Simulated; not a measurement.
# TiO2: energy against volume, part 2 of 2

Aim, for TiO2: follow energy and moments against volume.

DFT PBE+U, scalar-relativistic, plane waves, PAW. Earlier steps stand in the parts before.

### 5 V/V0 = 1.2, start: large parallel starting moments

input.yaml reads:

```yaml
crystal:
  lattice:
    - [2.8755902186, -2.8762501296, 0.0]
    - [2.8755902186, 2.8762501296, 0.0]
    - [-2.7985442844, 0.0, 5.0971874113]
  atoms:
    - { symbol: Ti, position: [0.13411, 0.86589, 0.25], spin: 2.5 }
    - { symbol: Ti, position: [0.86589, 0.13411, 0.75], spin: 2.5 }
    - { symbol: O, position: [0.331221, 0.088755, 0.667149] }
    - { symbol: O, position: [0.668779, 0.911245, 0.332851] }
    - { symbol: O, position: [0.911245, 0.668779, 0.832851] }
    - { symbol: O, position: [0.088755, 0.331221, 0.167149] }
basis:
  ecutwfc: 420
kpoints:
  mp_grid: { grid: [6, 6, 6] }
hamiltonian:
  xc: pbe
  hubbard: { sites: [{ species: Ti, l: d, u_eff: 4.0 }] }
scf:
  occupations: { method: gaussian, width: 0.02 }
output:
  forces: true
  stress: true
  eigenvalues: true
  populations: true
magnetization:
  spin_polarized: true
```

Command:

```sh
$ dft run input.yaml --threads 1 --pin off --max-ram 2560MiB --backend cpu --events-out ev --progress --plain --runs-dir out
```

What it wrote:

```text
Warning: where an SCF of this run starts from atoms to list the orders of its open shells, Ti (sites 0, 1, from 0) starts with 2.00 μB on its 3d shell, in the place of the 2.50 μB that the deck gives it: its open shells can hold no more by Hund's first rule. To start from spheres of the given moment, type scf.initial_density.shell_occupations: []
Warning: RAYON_NUM_THREADS=1 ignored (pool sized by the plan → 1); use --threads N
Ti: projections on atomic orbitals take those of the free atom [Ne] 3s2 3p6 3d2 4s2, of charge +0.00 (hamiltonian.pseudopotentials.projection_atoms); the dataset's partial waves leave at most 4.1e-7 of an orbital's norm unspanned inside its sphere
O: projections on atomic orbitals take those of the free atom [He] 2s2 2p4, of charge +0.00 (hamiltonian.pseudopotentials.projection_atoms); the dataset's partial waves leave at most 1.9e-8 of an orbital's norm unspanned inside its sphere
Engine: dft, x86_64-unknown-linux-gnu
Pseudopotentials: kind: paw
Pseudopotential: Ti, paw, valence charge 12, recommended cutoff 420 eV (normal), Ti.paw
Pseudopotential: O, paw, valence charge 6, recommended cutoff 420 eV (normal), O.paw
Functional definition: PBE
  parameter kappa = 0.804
  parameter beta = 0.06672455060314922
  exchange = pbe_x(kappa = kappa, mu = beta*pi^2/3)
  correlation = pbe_c(beta = beta)
Crystal: 6 atoms, lattice volume = 84.317 Å³
Basis set: ecut = 420 eV, 1657 PW (Γ), exchange–correlation on 60×60×80 points (8 copies of the dense FFT grid, shifted against one another)
Bands: 33, of which v1, the nominal top of the filled ones, is band 24 counted from 1 (23 counted from 0)
Symmetry: 4 space group operations
Space group: C2/c (ITA 15), of the structure as read, at distance tolerance 4.4e-5 Å
Magnetic group: BNS 15.85 (UNI 92), of the structure as read, at distance tolerance 4.4e-5 Å
k-points: 68 of 216
Non-local potential: Ti, projectors of the file, l = 0: 3, l = 1: 2, l = 2: 3, l = 3: 1
Non-local potential: O, projectors of the file, l = 0: 2, l = 1: 2, l = 2: 1
PAW form: soft (Blöchl's): semilocal exchange-correlation on the pseudo side does not see the compensation charge
PAW one-centre angular grid: Ti, 590 points (default); XC on 64 Gauss nodes
PAW one-centre angular grid: O, 110 points (default); XC on 64 Gauss nodes
Initial density: superposition of atomic densities (chi_scale 0.1, normalization cell, long waves kept (reshape's long-wave potential 0.00 eV rms))
Starting moments: Σ|m| = 5 μB on 2 of 6 sites
Initial wavefunctions: pseudopotential atomic-orbital guess
Functional: x = pbe(κ = 0.804, μ = 0.2195149727645171), c = pbe(β = 0.06672455060314922)
SCF iter   1: F=—  HF=-7266.302761 eV  |F-HF|=—  |Δ(HF+E_count)|=         —  Δρ=9.66e-2 (↑9.66e-2 ↓9.06e-2)  dr2=2.88e0  dr2_m=6.21e0  M=0.000 μB ∫|m|=2.260 μB  β_m=0.30  ethr=3.10e-3  ⟨swp⟩=6.3  Hψ=17695  notcnv=0
preconditioner: auto → Resta (q_TF=auto, 2.484 Å⁻¹)  ε∞=6.5  [insulator: Δε(μ)=0.843 eV  Ē_g=9.797 eV  σ=0.020 eV  W_gap=1.00  n_scr=24 (ndim 8)  ℏωp=22.9 eV  f_vac=0.022  D(μ)=0.00/eV (n_scr^D=0)  ε∞_Penn≈6.5]
spin=Collinear: Resta preconditioning applied to the charge; magnetization (m = ρ↑ − ρ↓) channel mixes plain (no charge-response kernel on spin).
SCF iter   2: F=—  HF=-7267.572829 eV  |F-HF|=—  |Δ(HF+E_count)|=    1.27e0  Δρ=6.61e-2 (↑6.39e-2 ↓6.61e-2)  dr2=7.50e-1  dr2_m=3.06e0  M=0.000 μB ∫|m|=2.240 μB  β_m=0.30  ethr=3.10e-3  ⟨swp⟩=2.7  Hψ=7584  notcnv=0  defer=372
SCF iter   3: F=—  HF=-7268.375858 eV  |F-HF|=—  |Δ(HF+E_count)|=   8.03e-1  Δρ=4.83e-2 (↑4.81e-2 ↓4.83e-2)  dr2=3.40e-1  dr2_m=1.70e0  M=0.000 μB ∫|m|=1.934 μB  β_m=0.30  ethr=1.56e-3  ⟨swp⟩=2.0  Hψ=5708  notcnv=0  defer=372
SCF iter   4: F=—  HF=-7268.857159 eV  |F-HF|=—  |Δ(HF+E_count)|=   4.81e-1  Δρ=3.58e-2 (↑3.44e-2 ↓3.58e-2)  dr2=4.97e-2  dr2_m=9.40e-1  M=0.000 μB ∫|m|=1.696 μB  β_m=0.30  ethr=7.08e-4  ⟨swp⟩=2.2  Hψ=7175  notcnv=0  defer=372
SCF iter   5: F=—  HF=-7269.134511 eV  |F-HF|=—  |Δ(HF+E_count)|=   2.77e-1  Δρ=2.98e-2 (↑2.98e-2 ↓2.57e-2)  dr2=3.25e-2  dr2_m=5.90e-1  M=0.000 μB ∫|m|=1.395 μB  β_m=0.30  ethr=1.04e-4  ⟨swp⟩=2.4  Hψ=6841  notcnv=0  defer=372
SCF iter   6: F=—  HF=-7269.312238 eV  |F-HF|=—  |Δ(HF+E_count)|=   1.78e-1  Δρ=2.23e-2 (↑1.94e-2 ↓2.23e-2)  dr2=1.25e-2  dr2_m=3.35e-1  M=0.000 μB ∫|m|=1.251 μB  β_m=0.30  ethr=6.77e-5  ⟨swp⟩=2.7  Hψ=7924  notcnv=0  defer=359
SCF iter   7: F=—  HF=-7269.413043 eV  |F-HF|=—  |Δ(HF+E_count)|=   1.01e-1  Δρ=1.72e-2 (↑1.62e-2 ↓1.72e-2)  dr2=1.37e-3  dr2_m=2.15e-1  M=0.000 μB ∫|m|=1.070 μB  β_m=0.30  ethr=2.59e-5  ⟨swp⟩=2.4  Hψ=6849  notcnv=0  defer=345
SCF iter   8: F=—  HF=-7269.480439 eV  |F-HF|=—  |Δ(HF+E_count)|=   6.74e-2  Δρ=1.40e-2 (↑1.40e-2 ↓1.33e-2)  dr2=7.65e-4  dr2_m=1.43e-1  M=0.000 μB ∫|m|=0.914 μB  β_m=0.30  ethr=2.86e-6  ⟨swp⟩=2.3  Hψ=8139  notcnv=0  defer=335
Mixer restart at iter 8: flushing history
spin-set hold released at iteration 8 (site moments contracting): the magnetisation degrees of freedom join the quasi-Newton model from the next iteration; the mixer history was flushed
SCF iter   9: F=—  HF=-7269.525456 eV  |F-HF|=—  |Δ(HF+E_count)|=   4.50e-2  Δρ=1.15e-2 (↑1.15e-2 ↓1.08e-2)  dr2=6.52e-4  dr2_m=9.61e-2  M=0.000 μB ∫|m|=0.788 μB  β_m=0.51  ethr=1.59e-6  ⟨swp⟩=2.2  Hψ=7454  notcnv=0  defer=331
SCF iter  10: F=—  HF=-7269.616824 eV  |F-HF|=—  |Δ(HF+E_count)|=   9.14e-2  Δρ=4.21e-3 (↑3.68e-3 ↓4.21e-3)  dr2=2.72e-4  dr2_m=1.20e-2  M=0.000 μB ∫|m|=0.321 μB  β_m=0.82  ethr=1.36e-6  ⟨swp⟩=3.6  Hψ=11019  notcnv=0  defer=314
SCF iter  11: F=—  HF=-7269.632689 eV  |F-HF|=—  |Δ(HF+E_count)|=   1.59e-2  Δρ=2.14e-3 (↑2.14e-3 ↓1.27e-3)  dr2=9.92e-3  dr2_m=1.83e-4  M=0.000 μB ∫|m|=0.036 μB  β_m=0.61  ethr=5.67e-7  ⟨swp⟩=3.1  Hψ=10509  notcnv=0  defer=314
SCF iter  12: F=—  HF=-7269.631299 eV  |F-HF|=—  |Δ(HF+E_count)|=   1.39e-3  Δρ=9.45e-4 (↑3.66e-4 ↓9.45e-4)  dr2=1.01e-3  dr2_m=1.82e-4  M=0.000 μB ∫|m|=0.030 μB  β_m=0.57  ethr=5.67e-7  ⟨swp⟩=3.1  Hψ=9483  notcnv=0  defer=312
SCF iter  13: F=—  HF=-7269.631312 eV  |F-HF|=—  |Δ(HF+E_count)|=   1.27e-5  Δρ=1.97e-4 (↑1.00e-4 ↓1.97e-4)  dr2=2.72e-5  dr2_m=1.22e-5  M=0.000 μB ∫|m|=0.008 μB  β_m=0.79  ethr=5.67e-7  ⟨swp⟩=2.2  Hψ=6798  notcnv=0  defer=312
SCF iter  14: F=—  HF=-7269.631325 eV  |F-HF|=—  |Δ(HF+E_count)|=   1.36e-5  Δρ=3.21e-5 (↑1.71e-5 ↓3.21e-5)  dr2=8.27e-7  dr2_m=2.93e-7  M=0.000 μB ∫|m|=0.001 μB  β_m=0.89  ethr=5.66e-8  ⟨swp⟩=2.4  Hψ=6669  notcnv=0  defer=312
iter 15 did not close the SCF: its close was put off for a magnetic moment that had not settled (scf_convergence_deferred on its scf_iter line)
SCF iter  15: F=-7269.631326 eV  HF=-7269.631326 eV  |F-HF|=3.22e-8  |Δ(HF+E_count)|=   5.46e-7  Δρ=3.94e-6 (↑3.94e-6 ↓3.94e-6)  dr2=5.23e-8  dr2_m=2.17e-9  M=0.000 μB ∫|m|=0.000 μB  β_m=0.95  ethr=2.08e-10  ⟨swp⟩=7.8  Hψ=18572  notcnv=0
iter 16 did not close the SCF: its close was put off for a magnetic moment that had not settled (scf_convergence_deferred on its scf_iter line)
SCF iter  16: F=-7269.631326 eV  HF=-7269.631326 eV  |F-HF|=1.42e-10  |Δ(HF+E_count)|=   8.16e-9  Δρ=5.05e-7 (↑5.05e-7 ↓5.02e-7)  dr2=3.53e-10  dr2_m=6.66e-11  M=0.000 μB ∫|m|=0.000 μB  β_m=0.91  ethr=1.09e-10  ⟨swp⟩=2.0  Hψ=13570  notcnv=0
SCF iter  17: F=-7269.631326 eV  HF=-7269.631326 eV  |F-HF|=9.91e-11  |Δ(HF+E_count)|=  3.82e-10  Δρ=2.98e-7 (↑2.98e-7 ↓1.74e-7)  dr2=1.74e-10  dr2_m=6.58e-12  M=0.000 μB ∫|m|=0.000 μB  ethr=1.00e-12  ⟨swp⟩=1.0  Hψ=12200  notcnv=0
SCF 1 converged in 17 iterations: F = -7269.631326 eV  dr2 = 1.74e-10
Symmetry: 1 space group operations
k-points: 112 of 216 (time reversal used)
Starting moments: Σ|m| = 4 μB on 2 of 6 sites
SCF iter   1: F=—  HF=-7267.725786 eV  |F-HF|=—  |Δ(HF+E_count)|=         —  Δρ=6.83e-2 (↑6.83e-2 ↓6.11e-2)  dr2=3.69e0  dr2_m=2.53e0  M=0.000 μB ∫|m|=1.874 μB  β_m=0.30  ethr=3.10e-3  ⟨swp⟩=6.3  Hψ=29179  notcnv=0
preconditioner: auto → Resta (q_TF=auto, 2.484 Å⁻¹)  ε∞=6.4  [insulator: Δε(μ)=1.234 eV  Ē_g=9.829 eV  σ=0.020 eV  W_gap=1.00  n_scr=24 (ndim 8)  ℏωp=22.9 eV  f_vac=0.022  D(μ)=0.00/eV (n_scr^D=0)  ε∞_Penn≈6.4]
spin=Collinear: Resta preconditioning applied to the charge; magnetization (m = ρ↑ − ρ↓) channel mixes plain (no charge-response kernel on spin).
SCF iter   2: F=—  HF=-7268.278572 eV  |F-HF|=—  |Δ(HF+E_count)|=   5.53e-1  Δρ=4.30e-2 (↑4.18e-2 ↓4.30e-2)  dr2=7.20e-1  dr2_m=1.18e0  M=0.000 μB ∫|m|=1.952 μB  β_m=0.48  ethr=3.10e-3  ⟨swp⟩=2.8  Hψ=13495  notcnv=0  defer=593
SCF iter   3: F=—  HF=-7269.301797 eV  |F-HF|=—  |Δ(HF+E_count)|=    1.02e0  Δρ=3.03e-2 (↑3.03e-2 ↓1.64e-2)  dr2=7.84e-1  dr2_m=3.13e-1  M=0.000 μB ∫|m|=1.222 μB  β_m=0.51  ethr=1.50e-3  ⟨swp⟩=2.0  Hψ=10702  notcnv=0  defer=593
SCF iter   4: F=—  HF=-7269.533939 eV  |F-HF|=—  |Δ(HF+E_count)|=   2.32e-1  Δρ=1.06e-2 (↑1.01e-2 ↓1.06e-2)  dr2=2.15e-2  dr2_m=7.73e-2  M=0.000 μB ∫|m|=0.722 μB  β_m=0.75  ethr=1.50e-3  ⟨swp⟩=2.9  Hψ=12196  notcnv=0  defer=576
SCF iter   5: F=—  HF=-7269.629609 eV  |F-HF|=—  |Δ(HF+E_count)|=   9.57e-2  Δρ=2.83e-3 (↑2.71e-3 ↓2.83e-3)  dr2=1.18e-2  dr2_m=2.56e-3  M=0.000 μB ∫|m|=0.035 μB  β_m=0.75  ethr=4.48e-5  ⟨swp⟩=3.0  Hψ=14794  notcnv=0  defer=503
SCF iter   6: F=—  HF=-7269.630802 eV  |F-HF|=—  |Δ(HF+E_count)|=   1.19e-3  Δρ=8.58e-4 (↑8.58e-4 ↓4.94e-4)  dr2=8.00e-4  dr2_m=1.46e-4  M=0.000 μB ∫|m|=0.028 μB  β_m=0.87  ethr=2.46e-5  ⟨swp⟩=3.0  Hψ=14043  notcnv=0  defer=484
an SCF from ferromagnetic starting moments (2.00, 2.00, 0.00, 0.00, 0.00, 0.00 Bohr magnetons, atom by atom) was given up at its iteration 6, 0.52 meV above the state that the run had reached, since its moments had collapsed: that state stands; the SCF set out from the atoms and, under a Hubbard term, can stand on another filling of the shells than the run's state, so that by this SCF it is not known whether that order lies lower
WARN: the starting moments were not kept: the SCF closed with an absolute magnetisation of 8.0e-6 μB, where they sum to 5 μB in size (2 sites). That is at most 0.1 of that sum. Measured as dr2_m measures the in/out step, that magnetisation stands 1.0e-11 eV from none, at or under the dr2_threshold of 1.0e-7 eV: it is no larger than a step whose dr2_m would equal this threshold. The system may hold no moment; this SCF shows only that its start led to no more than that. To try another start: raise the starting moments (crystal.atoms[].spin, magnetization.per_species, magnetization.initial_magnetization, or on a non-collinear deck that types none of these the spinor_matrix: blocks that start its atoms; where the total moment is fixed, keep their sum and leave initial_magnetization as it is; typed ones take the place of any that the run laid by itself, positive ones on a crystal's lanthanoids without a Hubbard term where scf.initial_density.shell_occupations: [] is typed) or, if the notice of its spin-set hold's release reads "site moments contracting" or "site moments show no strong build", lengthen the hold (scf.mixing.spin_hold: { on: { confirm: 4 } }). Each may lead to a state that holds a moment. A second SCF, from the converged charge density, with the starting moments and any scf.initial_density.shell_occupations laid on it anew, would have followed, and was not run: the deck does not ask for one (magnetization.retry_lost_moments is false, the default). To let it run, set magnetization.retry_lost_moments: true and run the deck again, where that key's refused combinations let it; where memory then withholds it, that run's warning says so.
SCF converged after 17 iterations
Magnetization: 0.0000 μB (24.0000 up, 24.0000 down)
Absolute magnetization: 0.0000 μB (∫|ρ↑−ρ↓|, with the PAW one-centre terms)
Spin contamination: 0.0000 ħ² per cell (⟨S²⟩ above its minimum at these occupations)
Per-site moments (μB) at R_I (Å): [(1.3102438771460132e-6, 0.8475169128115838), (1.3102438771620988e-6, 0.8475169128115838), (-9.252043859301028e-7, 0.8475169128115838), (-9.25204385951518e-7, 0.8475169128115839), (-9.252043859214372e-7, 0.8475169128115839), (-9.252043858854951e-7, 0.8475169128115838)]
Free energy (F): -7269.631326 eV
Harris-Foulkes:  -7269.631326 eV  (|F-HF|=9.91e-11)
Internal energy: -7269.631326 eV  (E = F + TS)
E sigma→0 (E₀):  -7269.631326 eV
Fermi energy:    6.158685 eV
--- Per-component energies (eV) ---
  E_band       = -579.261066
  E_kinetic    = 1219.875562
  E_local      = -3865.955443  (includes V_loc(G=0)·N_el)
  E_nonlocal   = 192.767867
  E_hartree    = 1476.565233
  E_xc         = -486.489602
  E_vxc        = -615.343119  (∫ρ·V_xc dr)
  E_hubbard    = 6.198720  (on-site DFT+U / exact-exchange correction)
  E_vhub       = 4.412725  (the Hubbard potential's part of the band-sum identity)
  E_paw        = -2716.525612  (= ΣΔE_a)
  E_vpaw       = -468.159042  (= ΣTr[D̂ρ^β])
  E_aug_tail   = 0.009805  (compensation charges beyond the density's cutoff)
  E_ewald      = -3096.077854
  E_smearing   = -0.000000  (= −TS)
  E_closure    = -0.000000  (closes the sum)
  Σ components = -7269.631326   (vs F -7269.631326, Δ=0.00e0)
--- Forces (eV/Å), atoms counted from 1 ---
  atom   1  Ti     0.00000000    -0.04399543     0.00000000
  atom   2  Ti    -0.00000000     0.04399543    -0.00000000
  atom   3  O      0.09390274    -0.15839820    -0.94885599
  atom   4  O     -0.09390274     0.15839820     0.94885599
  atom   5  O     -0.09390274    -0.15839820     0.94885599
  atom   6  O      0.09390274     0.15839820    -0.94885599
  max |Σ_I F_I| component: 0.00e0 eV/Å
--- Stress (GPa, compression-positive) ---
      -23.908388       0.000000      -1.002965
        0.000000     -23.907740       0.000000
       -1.002965       0.000000     -25.064241
  P = ⅓ Tr σ = -24.2935 GPa (-242.935 kbar)
--- Band table (eV; the first three rows and the last of 136) ---
  k-point 0 ↑: bands = ["-53.2095", "-53.1880", "-29.3918", "-29.2933", "-29.2923", "-29.2705", "-29.2634", "-29.2333", "-11.8477", "-10.9933", "-10.9303", "-10.6277", "1.8228", "1.8247", "1.9245", "2.1216", "3.2007", "3.3786", "3.3791", "4.3354", "4.3399", "4.3426", "4.8056", "4.8085", "7.1803", "7.6209", "8.3015", "8.3316", "8.4268", "8.4357", "8.4458", "8.5055", "8.6342"]
  k-point 1 ↑: bands = ["-53.2081", "-53.1894", "-29.3819", "-29.2959", "-29.2955", "-29.2698", "-29.2609", "-29.2416", "-11.7953", "-11.0788", "-10.8858", "-10.6478", "1.8234", "1.8255", "1.9701", "2.0380", "3.3716", "3.4216", "3.4327", "4.1999", "4.2246", "4.2250", "4.8617", "4.8641", "7.2086", "7.5901", "8.2427", "8.3114", "8.3348", "8.4786", "8.4808", "8.5660", "8.6435"]
  k-point 2 ↑: bands = ["-53.2043", "-53.1934", "-29.3549", "-29.3007", "-29.3002", "-29.2822", "-29.2566", "-29.2526", "-11.6513", "-11.2450", "-10.8291", "-10.7001", "1.8245", "1.8268", "1.9679", "2.0330", "3.5350", "3.5439", "3.6721", "3.9566", "3.9982", "3.9987", "4.9335", "4.9350", "7.2868", "7.5069", "8.1843", "8.2963", "8.3012", "8.4142", "8.5368", "8.5451", "8.8404"]
  k-point 67 ↓: bands = ["-53.1968", "-53.1968", "-29.3673", "-29.3673", "-29.3032", "-29.3032", "-29.2483", "-29.2483", "-10.8937", "-10.8937", "-10.7524", "-10.7524", "1.1980", "1.1980", "1.5715", "1.5715", "2.2480", "2.2480", "2.9768", "2.9768", "3.4410", "3.4410", "5.1142", "5.1142", "7.9509", "7.9509", "8.2369", "8.2369", "8.7762", "8.7762", "9.7325", "9.7325", "10.5564"]
Occupation matrices written to <dir>
--- Löwdin populations: 6 sites ---
  site symbol       q [e]    m [muB]
     0     Ti     10.3994     0.0000
     1     Ti     10.3994     0.0000
     2      O      6.7468    -0.0000
     3      O      6.7468    -0.0000
     4      O      6.7468    -0.0000
     5      O      6.7468    -0.0000
  spilling = 0.004457 (of n_electrons = 48.000000)
```

Wall time 87 s (1 thread of Intel Xeon Platinum 8259CL at 2.50GHz (Skylake/Cascade Lake), shared host); peak memory 0.84 GiB.

Result: -1211.6052 eV/atom at zero smearing, pressure -24.29 GPa, largest force 0.967 eV/Å and a gap of 2.04 eV on the mesh. The moments have vanished. The log warns that the starting moments were lost.

### 6 V/V0 = 1.3, start: large parallel starting moments

input.yaml, as its differences from that of step 5:

```diff
@@ -2,5 +2,5 @@
   lattice:
-    - [2.8755902186, -2.8762501296, 0.0]
-    - [2.8755902186, 2.8762501296, 0.0]
-    - [-2.7985442844, 0.0, 5.0971874113]
+    - [2.9533462489, -2.9540240039, 0.0]
+    - [2.9533462489, 2.9540240039, 0.0]
+    - [-2.8742169907, 0.0, 5.2350154844]
   atoms:
```

Command:

```sh
$ dft run input.yaml --threads 1 --pin off --max-ram 2560MiB --backend cpu --events-out ev --progress --plain --runs-dir out
```

What it wrote (excerpt; [...] marks lines left out):

```text
Warning: where an SCF of this run starts from atoms to list the orders of its open shells, Ti (sites 0, 1, from 0) starts with 2.00 μB on its 3d shell, in the place of the 2.50 μB that the deck gives it: its open shells can hold no more by Hund's first rule. To start from spheres of the [...]
Warning: RAYON_NUM_THREADS=1 ignored (pool sized by the plan → 1); use --threads N
Ti: projections on atomic orbitals take those of the free atom [Ne] 3s2 3p6 3d2 4s2, of charge +0.00 (hamiltonian.pseudopotentials.projection_atoms); the dataset's partial waves leave at most 4.1e-7 of an orbital's norm unspanned inside its sphere
O: projections on atomic orbitals take those of the free atom [He] 2s2 2p4, of charge +0.00 (hamiltonian.pseudopotentials.projection_atoms); the dataset's partial waves leave at most 1.9e-8 of an orbital's norm unspanned inside its sphere
[...]
Pseudopotentials: kind: paw
Pseudopotential: Ti, paw, valence charge 12, recommended cutoff 420 eV (normal), Ti.paw
Pseudopotential: O, paw, valence charge 6, recommended cutoff 420 eV (normal), O.paw
Functional definition: PBE
[...]
Crystal: 6 atoms, lattice volume = 91.343 Å³
[...]
WARN: the starting moments were not kept: the SCF closed with an absolute magnetisation of 1.2e-6 μB, where they sum to 5 μB in size (2 sites). That is at most 0.1 of that sum. Measured as dr2_m measures the in/out step, that magnetisation stands 2.2e-13 eV from none, at or under the [...]
Free energy (F): -7268.435901 eV
[...]
E sigma→0 (E₀):  -7268.435901 eV
Fermi energy:    5.232532 eV
[...]
--- Forces (eV/Å), atoms counted from 1 ---
  atom   1  Ti    -0.00000000    -0.10457653     0.00000000
  atom   2  Ti     0.00000000     0.10457653    -0.00000000
  atom   3  O      0.13133817    -0.20494151    -1.16969500
  atom   4  O     -0.13133817     0.20494151     1.16969500
  atom   5  O     -0.13133817    -0.20494151     1.16969500
  atom   6  O      0.13133817     0.20494151    -1.16969500
[...]
--- Stress (GPa, compression-positive) ---
      -29.202478       0.000000      -1.240912
        0.000000     -29.184016      -0.000000
       -1.240912      -0.000000     -30.686337
  P = ⅓ Tr σ = -29.6909 GPa (-296.909 kbar)
--- Band table (eV; the first three rows and the last of 136) ---
[...]
Occupation matrices written to <dir>
--- Löwdin populations: 6 sites ---
  site symbol       q [e]    m [muB]
     0     Ti     10.3763     0.0000
     1     Ti     10.3763     0.0000
     2      O      6.7554    -0.0000
     3      O      6.7554    -0.0000
     4      O      6.7554    -0.0000
     5      O      6.7554    -0.0000
  spilling = 0.004707 (of n_electrons = 48.000000)
```

Wall time 1.8 min (1 thread of Intel Xeon Platinum 8259CL at 2.50GHz (Skylake/Cascade Lake), shared host); peak memory 0.88 GiB.

This run gives -1211.4060 eV/atom at zero smearing, pressure -29.69 GPa, largest force 1.195 eV/Å and a gap of 1.82 eV on the mesh. The moments have vanished. The log warns that the starting moments were lost.

### 7 Summary: the volume

The cell is scaled evenly at fixed fractional positions; V0 is the volume of the base cell. Start: large parallel starting moments.

```tsv
V/V0	energy above the lowest (meV/atom)	pressure (GPa)
1.06	0.00	-9.3
1.12	58.8	-17.1
1.20	181	-24.3
1.30	381	-29.7
```

### 8 Outcome

The summary covers parts 1 to 2.

```
                                             quantity        value
lowest point, start “large parallel starting moments”  V/V0 = 1.06
```

**Reading.** For the start “large parallel starting moments” the lowest point lies at V/V0 = 1.06, the smallest volume tried; all points are expanded cells, and the minimum lies below them. From this start no run keeps a moment; that shows where this start leads, and other orders were not tried at these volumes.
